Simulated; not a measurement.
# Ti2SnC: from the listed structure to its properties, part 2 of 3

The task, for Ti2SnC: relax cell and atoms and see whether it has a gap, which orbitals make up the states near it and how charge is shared.

DFT r2SCAN, scalar-relativistic, plane waves, PAW.

### 3 The relaxation

Contents of input.yaml:

```yaml
crystal:
  lattice:
    - [3.170173017, 0.0, 0.0]
    - [-1.5850865085, 2.7454503671, 0.0]
    - [0.0, 0.0, 13.6952021]
  atoms:
    - { symbol: Ti, position: [0.33333333, 0.66666667, 0.08134366] }
    - { symbol: Ti, position: [0.33333333, 0.66666667, 0.41865634] }
    - { symbol: Ti, position: [0.66666667, 0.33333333, 0.58134366] }
    - { symbol: Ti, position: [0.66666667, 0.33333333, 0.91865634] }
    - { symbol: Sn, position: [0.33333333, 0.66666667, 0.75] }
    - { symbol: Sn, position: [0.66666667, 0.33333333, 0.25] }
    - { symbol: C, position: [0.0, 0.0, 0.0] }
    - { symbol: C, position: [0.0, 0.0, 0.5] }
basis:
  ecutwfc: 500
kpoints:
  mp_grid: { grid: [12, 12, 4] }
hamiltonian:
  xc: r2scan
scf:
  occupations: { method: gaussian, width: 0.1 }
output:
  forces: true
  stress: true
  eigenvalues: true
relax:
  adjacent_minimum: "off"
  f_tol: 0.005
  max_steps: 80
  cell: { stress_tol: 0.05 }
```

The run is started by

```sh
dft run input.yaml --threads 2 --pin off --max-ram 5120MiB --backend cpu --events-out ev --progress --plain --runs-dir out
```

The log of the run:

```text
Warning: RAYON_NUM_THREADS=2 ignored (pool sized by the plan → 2); use --threads N
Engine: dft, aarch64-unknown-linux-gnu
Pseudopotentials: kind: paw
Pseudopotential: Ti, paw, valence charge 12, recommended cutoff 500 eV (meta_gga), Ti.paw
Pseudopotential: Sn, paw, valence charge 14, recommended cutoff 500 eV (meta_gga), Sn.paw
Pseudopotential: C, paw, valence charge 4, recommended cutoff 500 eV (meta_gga), C.paw
Functional definition: r2SCAN
  parameter k0 = 0.174
  parameter k1 = 0.065
  parameter a1 = 4.9479
  exchange = r2scan_x(k0 = k0, k1 = k1, a1 = a1)
  correlation = r2scan_c
Crystal: 8 atoms, lattice volume = 119.197 Å³
Basis set: ecut = 500 eV, 3043 PW (Γ), exchange–correlation on 96×96×400 points (64 copies of the dense FFT grid, shifted against one another)
Bands: 51, of which v1, the nominal top of the filled ones, is band 42 counted from 1 (41 counted from 0)
Symmetry: 24 space group operations
Space group: P63/mmc (ITA 194), of the structure as read, at distance tolerance 4.9e-5 Å
k-points: 57 of 576
Non-local potential: Ti, projectors of the file, l = 0: 3, l = 1: 2, l = 2: 3, l = 3: 1
Non-local potential: Sn, projectors of the file, l = 0: 2, l = 1: 2, l = 2: 2, l = 3: 2
Non-local potential: C, projectors of the file, l = 0: 2, l = 1: 2, l = 2: 1
PAW form: soft (Blöchl's): semilocal exchange-correlation on the pseudo side does not see the compensation charge
PAW frozen core: Ti, regenerated for the run's functional (the file was generated under x = pbe(κ = 0.804, μ = 0.2195149727645171), c = pbe(β = 0.06672455060314922))
PAW frozen core: Sn, regenerated for the run's functional (the file was generated under x = pbe(κ = 0.804, μ = 0.2195149727645171), c = pbe(β = 0.06672455060314922))
PAW frozen core: C, regenerated for the run's functional (the file was generated under x = pbe(κ = 0.804, μ = 0.2195149727645171), c = pbe(β = 0.06672455060314922))
PAW one-centre angular grid: Ti, 590 points (default); XC on 160 Gauss nodes
PAW one-centre angular grid: Sn, 590 points (default); XC on 249 of its mesh's 2787 points in the sphere
PAW one-centre angular grid: C, 302 points (default); XC on 239 of its mesh's 2573 points in the sphere
Initial density: superposition of atomic densities (neutral atoms: chi_scale 0, normalization atom), corrected by the library's trained network
Initial wavefunctions: pseudopotential atomic-orbital guess
Functional: x = r2scan, c = r2scan; τ floored in thin density (d = 2e-4 eV/Å³)
SCF iter   1: F=—  HF=-22604.417388 eV  |F-HF|=—  |Δ(HF+E_count)|=         —  Δρ=1.34e-2  dr2=2.40e-1  dr2_τ=3.05e-1  ethr=1.77e-3  ⟨swp⟩=6.5  Hψ=11764  notcnv=0
preconditioner: auto → Kerker (q_TF=auto, 2.574 Å⁻¹)  [metal: Δε(μ)=0.012 eV  Ē_g=13.157 eV  σ=0.100 eV  W_gap=0.07  n_scr=40 (ndim 8)  ℏωp=24.5 eV  f_vac=0.000  D(μ)=4.19/eV (n_scr^D=40)]
SCF iter   2: F=—  HF=-22604.553916 eV  |F-HF|=—  |Δ(HF+E_count)|=   1.37e-1  Δρ=3.82e-3  dr2=9.90e-3  dr2_τ=4.16e-3  ethr=2.86e-4  ⟨swp⟩=2.4  Hψ=5889  notcnv=0  defer=176
SCF iter   3: F=—  HF=-22604.557039 eV  |F-HF|=—  |Δ(HF+E_count)|=   3.12e-3  Δρ=2.18e-3  dr2=3.03e-3  dr2_τ=2.89e-4  ethr=1.18e-5  ⟨swp⟩=2.0  Hψ=3237  notcnv=0  defer=176
SCF iter   4: F=—  HF=-22604.558702 eV  |F-HF|=—  |Δ(HF+E_count)|=   1.66e-3  Δρ=3.25e-4  dr2=1.46e-4  dr2_τ=5.07e-6  ethr=3.61e-6  ⟨swp⟩=3.0  Hψ=5199  notcnv=0  defer=176
SCF iter   5: F=—  HF=-22604.558751 eV  |F-HF|=—  |Δ(HF+E_count)|=   4.93e-5  Δρ=7.79e-5  dr2=6.61e-6  dr2_τ=8.06e-7  ethr=1.74e-7  ⟨swp⟩=2.0  Hψ=3634  notcnv=0  defer=176
SCF iter   6: F=—  HF=-22604.558744 eV  |F-HF|=—  |Δ(HF+E_count)|=   7.14e-6  Δρ=2.48e-5  dr2=6.54e-7  dr2_τ=2.87e-8  ethr=7.87e-9  ⟨swp⟩=2.0  Hψ=3682  notcnv=0  defer=176
SCF iter   7: F=-22604.558744 eV  HF=-22604.558744 eV  |F-HF|=7.28e-9  |Δ(HF+E_count)|=   2.79e-7  Δρ=6.24e-6  dr2=5.64e-8  dr2_τ=2.09e-9  ethr=1.19e-10  ⟨swp⟩=11.8  Hψ=12181  notcnv=0
SCF 1 converged in 7 iterations: F = -22604.558744 eV  dr2 = 5.64e-8
relax step   1: F+E_penalty+E_count = -22604.55874399 eV  Δ(F+E_penalty+E_count) = +0.000e0 eV  max|allowed force component| = 1.065e-1 eV/Å  Δτ_max = 0.0000 Å  P = -0.411 GPa  Ω = 119.197 Å³  (7 SCF iters, dr2 threshold 1.00e-7 eV, accepted)
Crystal: 8 atoms, lattice volume = 119.277 Å³
Basis set: ecut = 500 eV, 3039 PW (Γ), exchange–correlation on 96×96×400 points (64 copies of the dense FFT grid, shifted against one another)
Initial density: handed on by an earlier stage of this run
Initial wavefunctions: those handed on with the density
iter 1 solved again at ethr=5.11e-6 eV; its pass at ethr=3.10e-3 eV (dr2=4.29e-3 eV) is discarded
SCF iter   1: F=—  HF=-22604.553322 eV  |F-HF|=—  |Δ(HF+E_count)|=         —  Δρ=1.13e-3  dr2=3.91e-3  dr2_τ=1.30e-2  ethr=5.11e-6  ⟨swp⟩=2.3  Hψ=13665  notcnv=0
preconditioner: auto → Kerker (q_TF=auto, 2.573 Å⁻¹)  [metal: Δε(μ)=0.036 eV  Ē_g=12.946 eV  σ=0.100 eV  W_gap=0.20  n_scr=40 (ndim 8)  ℏωp=24.5 eV  f_vac=0.000  D(μ)=4.17/eV (n_scr^D=40)]
SCF iter   2: F=—  HF=-22604.560139 eV  |F-HF|=—  |Δ(HF+E_count)|=   6.82e-3  Δρ=5.70e-4  dr2=1.54e-3  dr2_τ=1.16e-5  ethr=4.66e-6  ⟨swp⟩=2.0  Hψ=5019  notcnv=0
SCF iter   3: F=—  HF=-22604.559922 eV  |F-HF|=—  |Δ(HF+E_count)|=   2.18e-4  Δρ=2.43e-4  dr2=9.96e-5  dr2_τ=3.56e-6  ethr=1.83e-6  ⟨swp⟩=2.0  Hψ=3771  notcnv=0
SCF iter   4: F=—  HF=-22604.559899 eV  |F-HF|=—  |Δ(HF+E_count)|=   2.26e-5  Δρ=1.01e-4  dr2=3.03e-5  dr2_τ=2.02e-6  ethr=1.19e-7  ⟨swp⟩=2.0  Hψ=3782  notcnv=0
SCF iter   5: F=—  HF=-22604.559896 eV  |F-HF|=—  |Δ(HF+E_count)|=   3.00e-6  Δρ=5.19e-5  dr2=5.11e-6  dr2_τ=4.04e-7  ethr=3.60e-8  ⟨swp⟩=2.2  Hψ=4141  notcnv=0
SCF iter   6: F=-22604.559896 eV  HF=-22604.559896 eV  |F-HF|=7.60e-8  |Δ(HF+E_count)|=   1.94e-7  Δρ=1.54e-5  dr2=2.68e-7  dr2_τ=1.53e-8  ethr=9.52e-10  ⟨swp⟩=4.6  Hψ=11596  notcnv=0
SCF 2 converged in 6 iterations: F = -22604.559896 eV  dr2 = 2.68e-7
relax step   2: F+E_penalty+E_count = -22604.55989625 eV  Δ(F+E_penalty+E_count) = -1.152e-3 eV  max|allowed force component| = 1.685e-2 eV/Å  Δτ_max = 0.0070 Å  P = -0.231 GPa  Ω = 119.277 Å³  energy of the carried Pulay correction = -3.138e-5 eV  (6 SCF iters, dr2 threshold 8.00e-7 eV, accepted)
Crystal: 8 atoms, lattice volume = 119.047 Å³
Basis set: ecut = 500 eV, 2991 PW (Γ), exchange–correlation on 96×96×400 points (64 copies of the dense FFT grid, shifted against one another)
iter 1 solved again at ethr=9.54e-8 eV; its pass at ethr=3.10e-3 eV (dr2=8.01e-5 eV) is discarded
SCF iter   1: F=—  HF=-22604.559607 eV  |F-HF|=—  |Δ(HF+E_count)|=         —  Δρ=2.70e-4  dr2=9.27e-5  dr2_τ=9.28e-4  ethr=9.54e-8  ⟨swp⟩=3.0  Hψ=14046  notcnv=0
preconditioner: auto → Kerker (q_TF=auto, 2.574 Å⁻¹)  [metal: Δε(μ)=0.028 eV  Ē_g=12.951 eV  σ=0.100 eV  W_gap=0.15  n_scr=40 (ndim 8)  ℏωp=24.5 eV  f_vac=0.000  D(μ)=4.21/eV (n_scr^D=40)]
SCF iter   2: F=—  HF=-22604.560404 eV  |F-HF|=—  |Δ(HF+E_count)|=   7.97e-4  Δρ=1.21e-4  dr2=3.02e-5  dr2_τ=6.05e-7  ethr=9.54e-8  ⟨swp⟩=2.0  Hψ=5293  notcnv=0
SCF iter   3: F=—  HF=-22604.560403 eV  |F-HF|=—  |Δ(HF+E_count)|=   7.07e-7  Δρ=4.60e-5  dr2=4.71e-6  dr2_τ=1.32e-7  ethr=3.59e-8  ⟨swp⟩=2.0  Hψ=3601  notcnv=0
SCF iter   4: F=-22604.560403 eV  HF=-22604.560403 eV  |F-HF|=2.39e-7  |Δ(HF+E_count)|=   2.76e-7  Δρ=1.49e-5  dr2=5.97e-7  dr2_τ=1.98e-8  ethr=7.26e-10  ⟨swp⟩=3.8  Hψ=10645  notcnv=0
SCF 3 converged in 4 iterations: F = -22604.560403 eV  dr2 = 5.97e-7
relax step   3: F+E_penalty+E_count = -22604.56040298 eV  Δ(F+E_penalty+E_count) = -5.067e-4 eV  max|allowed force component| = 7.647e-3 eV/Å  Δτ_max = 0.0016 Å  P = +0.019 GPa  Ω = 119.047 Å³  energy of the carried Pulay correction = +5.835e-5 eV  (4 SCF iters, dr2 threshold 6.10e-7 eV, accepted)
Crystal: 8 atoms, lattice volume = 119.034 Å³
Basis set: ecut = 500 eV, 3003 PW (Γ), exchange–correlation on 96×96×400 points (64 copies of the dense FFT grid, shifted against one another)
iter 1 solved again at ethr=2.47e-8 eV; its pass at ethr=3.10e-3 eV (dr2=2.08e-5 eV) is discarded
SCF iter   1: F=—  HF=-22604.560408 eV  |F-HF|=—  |Δ(HF+E_count)|=         —  Δρ=7.10e-5  dr2=1.93e-5  dr2_τ=5.61e-5  ethr=2.47e-8  ⟨swp⟩=2.1  Hψ=13390  notcnv=0
preconditioner: auto → Kerker (q_TF=auto, 2.574 Å⁻¹)  [metal: Δε(μ)=0.025 eV  Ē_g=12.954 eV  σ=0.100 eV  W_gap=0.14  n_scr=40 (ndim 8)  ℏωp=24.5 eV  f_vac=0.000  D(μ)=4.20/eV (n_scr^D=40)]
SCF iter   2: F=—  HF=-22604.560446 eV  |F-HF|=—  |Δ(HF+E_count)|=   3.75e-5  Δρ=3.76e-5  dr2=6.52e-6  dr2_τ=4.88e-8  ethr=2.30e-8  ⟨swp⟩=2.0  Hψ=4963  notcnv=0
SCF iter   3: F=—  HF=-22604.560418 eV  |F-HF|=—  |Δ(HF+E_count)|=   2.81e-5  Δρ=2.09e-5  dr2=9.21e-7  dr2_τ=5.29e-8  ethr=7.76e-9  ⟨swp⟩=2.0  Hψ=3768  notcnv=0
SCF iter   4: F=—  HF=-22604.560418 eV  |F-HF|=—  |Δ(HF+E_count)|=   1.32e-7  Δρ=8.03e-6  dr2=1.61e-7  dr2_τ=6.37e-9  ethr=1.10e-9  ⟨swp⟩=2.0  Hψ=3796  notcnv=0
SCF iter   5: F=-22604.560418 eV  HF=-22604.560418 eV  |F-HF|=2.26e-9  |Δ(HF+E_count)|=   1.84e-8  Δρ=2.39e-6  dr2=1.13e-8  dr2_τ=8.81e-10  ethr=1.61e-11  ⟨swp⟩=3.1  Hψ=9986  notcnv=0
SCF 4 converged in 5 iterations: F = -22604.560418 eV  dr2 = 1.13e-8
relax step   4: F+E_penalty+E_count = -22604.56041762 eV  Δ(F+E_penalty+E_count) = -1.464e-5 eV  max|allowed force component| = 2.425e-3 eV/Å  Δτ_max = 0.0004 Å  P = +0.016 GPa  Ω = 119.034 Å³  energy of the carried Pulay correction = +6.361e-5 eV  (5 SCF iters, dr2 threshold 1.35e-8 eV, accepted)
Basis set: ecut = 500 eV, 3003 PW (Γ), exchange–correlation on 96×96×432 points (64 copies of the dense FFT grid, shifted against one another)
Initial wavefunctions: pseudopotential atomic-orbital guess (no wavefunctions were taken with the density)
iter 1 solved again at ethr=4.97e-8 eV; its pass at ethr=3.10e-3 eV (dr2=4.17e-5 eV) is discarded
SCF iter   1: F=—  HF=-22604.560371 eV  |F-HF|=—  |Δ(HF+E_count)|=         —  Δρ=2.15e-5  dr2=2.43e-8  dr2_τ=4.35e-8  ethr=4.97e-8  ⟨swp⟩=3.9  Hψ=19120  notcnv=0
preconditioner: auto → Kerker (q_TF=auto, 2.574 Å⁻¹)  [metal: Δε(μ)=0.026 eV  Ē_g=12.954 eV  σ=0.100 eV  W_gap=0.14  n_scr=40 (ndim 8)  ℏωp=24.5 eV  f_vac=0.000  D(μ)=4.20/eV (n_scr^D=40)]
SCF iter   2: F=—  HF=-22604.560357 eV  |F-HF|=—  |Δ(HF+E_count)|=   1.48e-5  Δρ=1.09e-5  dr2=9.90e-9  dr2_τ=3.02e-8  ethr=2.89e-11  ⟨swp⟩=3.1  Hψ=5057  notcnv=0
SCF iter   3: F=—  HF=-22604.560358 eV  |F-HF|=—  |Δ(HF+E_count)|=   9.73e-7  Δρ=7.10e-7  dr2=1.03e-9  dr2_τ=6.66e-11  ethr=1.18e-11  ⟨swp⟩=2.0  Hψ=5053  notcnv=0
SCF iter   4: F=—  HF=-22604.560358 eV  |F-HF|=—  |Δ(HF+E_count)|=  4.58e-10  Δρ=4.44e-7  dr2=3.20e-10  dr2_τ=2.86e-11  ethr=1.23e-12  ⟨swp⟩=2.1  Hψ=3967  notcnv=0
SCF iter   5: F=-22604.560358 eV  HF=-22604.560358 eV  |F-HF|=1.75e-10  |Δ(HF+E_count)|=  1.38e-10  Δρ=1.94e-7  dr2=3.12e-11  dr2_τ=1.06e-11  ethr=1.00e-12  ⟨swp⟩=4.3  Hψ=10507  notcnv=0
SCF 5 converged in 5 iterations: F = -22604.560358 eV  dr2 = 3.12e-11
relax step   5: F+E_penalty+E_count = -22604.56035763 eV  Δ(F+E_penalty+E_count) = +6.000e-5 eV  max|allowed force component| = 2.487e-3 eV/Å  Δτ_max = 0.0000 Å  P = +0.016 GPa  Ω = 119.034 Å³  stress off target by 2.58e-2 GPa  SCF on the basis re-selected at this cell (its energy is not comparable with the rows above)  (5 SCF iters)
basis re-selected at this cell: Δ(F+E_penalty+E_count) = +6.000e-5 eV, ΔP = -0.000 GPa vs the last step (what re-selecting the basis moved, of the pressure what is left beyond the Pulay correction that the steps carried, after the strain that the cell walked since its last selection, with what the two solves' SCF thresholds leave and, on support functions, any second-order correction that the steps lacked; it is no measure of the basis error at this ecutwfc). The dense FFT grid was sized anew with the basis: this SCF ran on 24×24×108 points, the steps before it on 24×24×100, so part of this shift can come from that change (see relax.cell in the input reference). This SCF's stress stands 2.58e-2 GPa from its target on what of the cell is left free (relax.cell.stress_tol is 5.00e-2 GPa) and its largest allowed force component is 2.49e-3 eV/Å (relax.f_tol is 5.00e-3 eV/Å): within both
SCF converged after 5 iterations
Free energy (F): -22604.560358 eV
Harris-Foulkes:  -22604.560358 eV  (|F-HF|=1.75e-10)
Internal energy: -22604.539337 eV  (E = F + TS)
E sigma→0 (E₀):  -22604.549848 eV
Entropy (-TS):   -0.021020 eV (-2.628 meV/atom)
Fermi energy:    14.488739 eV
--- Per-component energies (eV) ---
  E_band       = -685.857411
  E_kinetic    = 1649.477224
  E_local      = -4662.758472  (includes V_loc(G=0)·N_el)
  E_nonlocal   = 13.208598
  E_hartree    = 2300.537715
  E_xc         = -1222.012999
  E_vxc        = -880.104398  (∫ρ·V_xc dr)
  E_paw        = -12748.365460  (= ΣΔE_a)
  E_vpaw       = -1463.710426  (= ΣTr[D̂ρ^β])
  E_aug_tail   = 0.000378  (compensation charges beyond the density's cutoff)
  E_vtau       = 56.954298  (kinetic-family band-sum trace: ∫τ·v_τ [+ j·A + Jᵃ·Aᵃ] dr)
  E_ewald      = -7935.033586
  E_core_change = 0.407264  (= ΣΔE_core)
  E_smearing   = -0.021020  (= −TS)
  E_closure    = -0.000000  (closes the sum)
  Σ components = -22604.560358   (vs F -22604.560358, Δ=0.00e0)
--- Forces (eV/Å), atoms counted from 1 ---
  atom   1  Ti     0.00000000    -0.00000000    -0.00248750
  atom   2  Ti     0.00000000    -0.00000000     0.00248750
  atom   3  Ti    -0.00000000     0.00000000    -0.00248750
  atom   4  Ti    -0.00000000     0.00000000     0.00248750
  atom   5  Sn     0.00000000    -0.00000000     0.00000000
  atom   6  Sn     0.00000000     0.00000000     0.00000000
  atom   7  C      0.00000000    -0.00000000     0.00000000
  atom   8  C      0.00000000     0.00000000    -0.00000000
  max |Σ_I F_I| component: 1.39e-17 eV/Å
--- Stress (GPa, compression-positive) ---
        0.025806       0.000000       0.000000
        0.000000       0.025806       0.000000
        0.000000       0.000000      -0.003024
  P = ⅓ Tr σ = 0.0162 GPa (0.162 kbar)
--- Band table (eV; the first three rows and the last of 57) ---
  k-point 0: bands = ["-44.9995", "-44.9994", "-44.9235", "-44.9235", "-20.4722", "-20.4688", "-20.0952", "-20.0915", "-20.0440", "-20.0440", "-20.0440", "-20.0440", "-19.9834", "-19.9834", "-19.9834", "-19.9834", "-7.9117", "-7.9117", "-7.9117", "-7.9117", "-7.8064", "-7.8061", "-7.6584", "-7.6584", "-7.6584", "-7.6584", "1.8353", "2.2234", "2.9510", "3.6217", "8.0745", "9.4056", "10.2965", "11.3896", "11.3896", "11.4129", "11.4129", "11.7166", "14.8755", "14.8755", "14.8779", "14.8858", "14.8858", "15.0810", "15.7269", "15.7269", "15.8642", "15.8642", "16.7545", "16.7545", "16.7735"]
  k-point 1: bands = ["-44.9995", "-44.9994", "-44.9235", "-44.9235", "-20.4717", "-20.4693", "-20.0947", "-20.0920", "-20.0440", "-20.0440", "-20.0440", "-20.0440", "-19.9834", "-19.9834", "-19.9834", "-19.9834", "-7.9117", "-7.9117", "-7.9117", "-7.9117", "-7.8064", "-7.8062", "-7.6584", "-7.6584", "-7.6584", "-7.6584", "1.8747", "2.1359", "3.0759", "3.5362", "8.2126", "9.0759", "10.6372", "11.3930", "11.3930", "11.4095", "11.4095", "11.5629", "14.8771", "14.8771", "14.8843", "14.8843", "14.9141", "15.0566", "15.7462", "15.7462", "15.8432", "15.8432", "16.7574", "16.7574", "16.7709"]
  k-point 2: bands = ["-44.9994", "-44.9994", "-44.9235", "-44.9235", "-20.4705", "-20.4705", "-20.0933", "-20.0933", "-20.0440", "-20.0440", "-20.0440", "-20.0440", "-19.9834", "-19.9834", "-19.9834", "-19.9834", "-7.9117", "-7.9117", "-7.9117", "-7.9117", "-7.8063", "-7.8063", "-7.6584", "-7.6584", "-7.6584", "-7.6584", "1.9856", "1.9856", "3.3214", "3.3214", "8.5830", "8.5830", "11.1590", "11.1590", "11.4012", "11.4012", "11.4012", "11.4012", "14.8808", "14.8808", "14.8808", "14.8808", "14.9911", "14.9911", "15.7938", "15.7938", "15.7938", "15.7938", "16.7643", "16.7643", "16.7643"]
  k-point 56: bands = ["-44.9247", "-44.9247", "-44.9247", "-44.9247", "-20.3390", "-20.3390", "-20.3388", "-20.3388", "-20.3057", "-20.3057", "-20.1269", "-20.1269", "-20.0814", "-20.0814", "-20.0810", "-20.0810", "-7.8018", "-7.8018", "-7.7905", "-7.7905", "-7.7649", "-7.7649", "-7.7626", "-7.7626", "-7.6216", "-7.6216", "3.6650", "3.6650", "8.7182", "8.7182", "10.0065", "10.0065", "10.2265", "10.2265", "10.6582", "10.6582", "11.3438", "11.3438", "11.7466", "11.7466", "12.4165", "12.4165", "14.4069", "14.4069", "15.1983", "15.1983", "16.3504", "16.3504", "16.3534", "16.3534", "16.6697"]
--- Relaxed structure (4 steps of the walk, 4 accepted, 1 SCFs on fresh bases) ---
  F+E_penalty+E_count = -22604.56035763 eV   max|allowed force component| = 2.487e-3 eV/Å   (the final SCF, on the basis selected at the relaxed cell)
  cell:  # Å, volume = 119.0338 Å³
    - [3.165501961777132, -6.461507998192577e-37, 0.0]
    - [-1.582750980888566, 2.7414051146284732, 0.0]
    - [0.0, 0.0, 13.71685313745263]
  atoms:
    - { symbol: Ti, position: [0.33333333333333326, 0.6666666666666665, 0.08098354125202627] }
    - { symbol: Ti, position: [0.33333333333333326, 0.6666666666666665, 0.4190164587479737] }
    - { symbol: Ti, position: [0.6666666666666666, 0.33333333333333326, 0.5809835412520263] }
    - { symbol: Ti, position: [0.6666666666666666, 0.33333333333333326, 0.9190164587479738] }
    - { symbol: Sn, position: [0.33333333333333326, 0.6666666666666665, 0.7499999999999999] }
    - { symbol: Sn, position: [0.6666666666666666, 0.33333333333333326, 0.25] }
    - { symbol: C, position: [2.624339909319877e-35, 6.211186667307235e-36, -2.0636437957618737e-35] }
    - { symbol: C, position: [2.8021269217361376e-35, 9.134098040157702e-36, 0.5] }
```

It took 1.8 min on 2 threads of Arm Neoverse V1, shared host; peak memory 0.87 GiB.

Step by step:

| step | energy from step 1 (eV/cell) | largest force component (eV/Å) | pressure (GPa) | volume (Å³) |
| --- | --- | --- | --- | --- |
| 1 | 0.0000 | 0.1065 | -0.41 | 119.20 |
| 2 | -0.0012 | 0.0169 | -0.23 | 119.28 |
| 3 | -0.0017 | 0.0076 | 0.02 | 119.05 |
| 4 | -0.0017 | 0.0024 | 0.02 | 119.03 |
| 5 | -0.0016 | 0.0025 | 0.02 | 119.03 |

Step 1 is the start. Step 5 repeats the geometry before it on a plane-wave basis chosen anew for that cell, so its energy need not be comparable with the rows above.

|  | before | after | change |
| --- | --- | --- | --- |
| a (Å) | 3.170 | 3.166 | -0.1 % |
| b (Å) | 3.170 | 3.166 | -0.1 % |
| c (Å) | 13.695 | 13.717 | +0.2 % |
| volume (Å³/atom) | 14.90 | 14.88 | -0.1 % |
| shortest distance (Å) | 2.143 | 2.139 | -0.2 % |
| space group (0.01 Å) | P6_3/mmc | P6_3/mmc | same |

Forces and stress were held to the start's 24 operations: a distortion of lower symmetry was not tested.

[end of part 2 of 3]
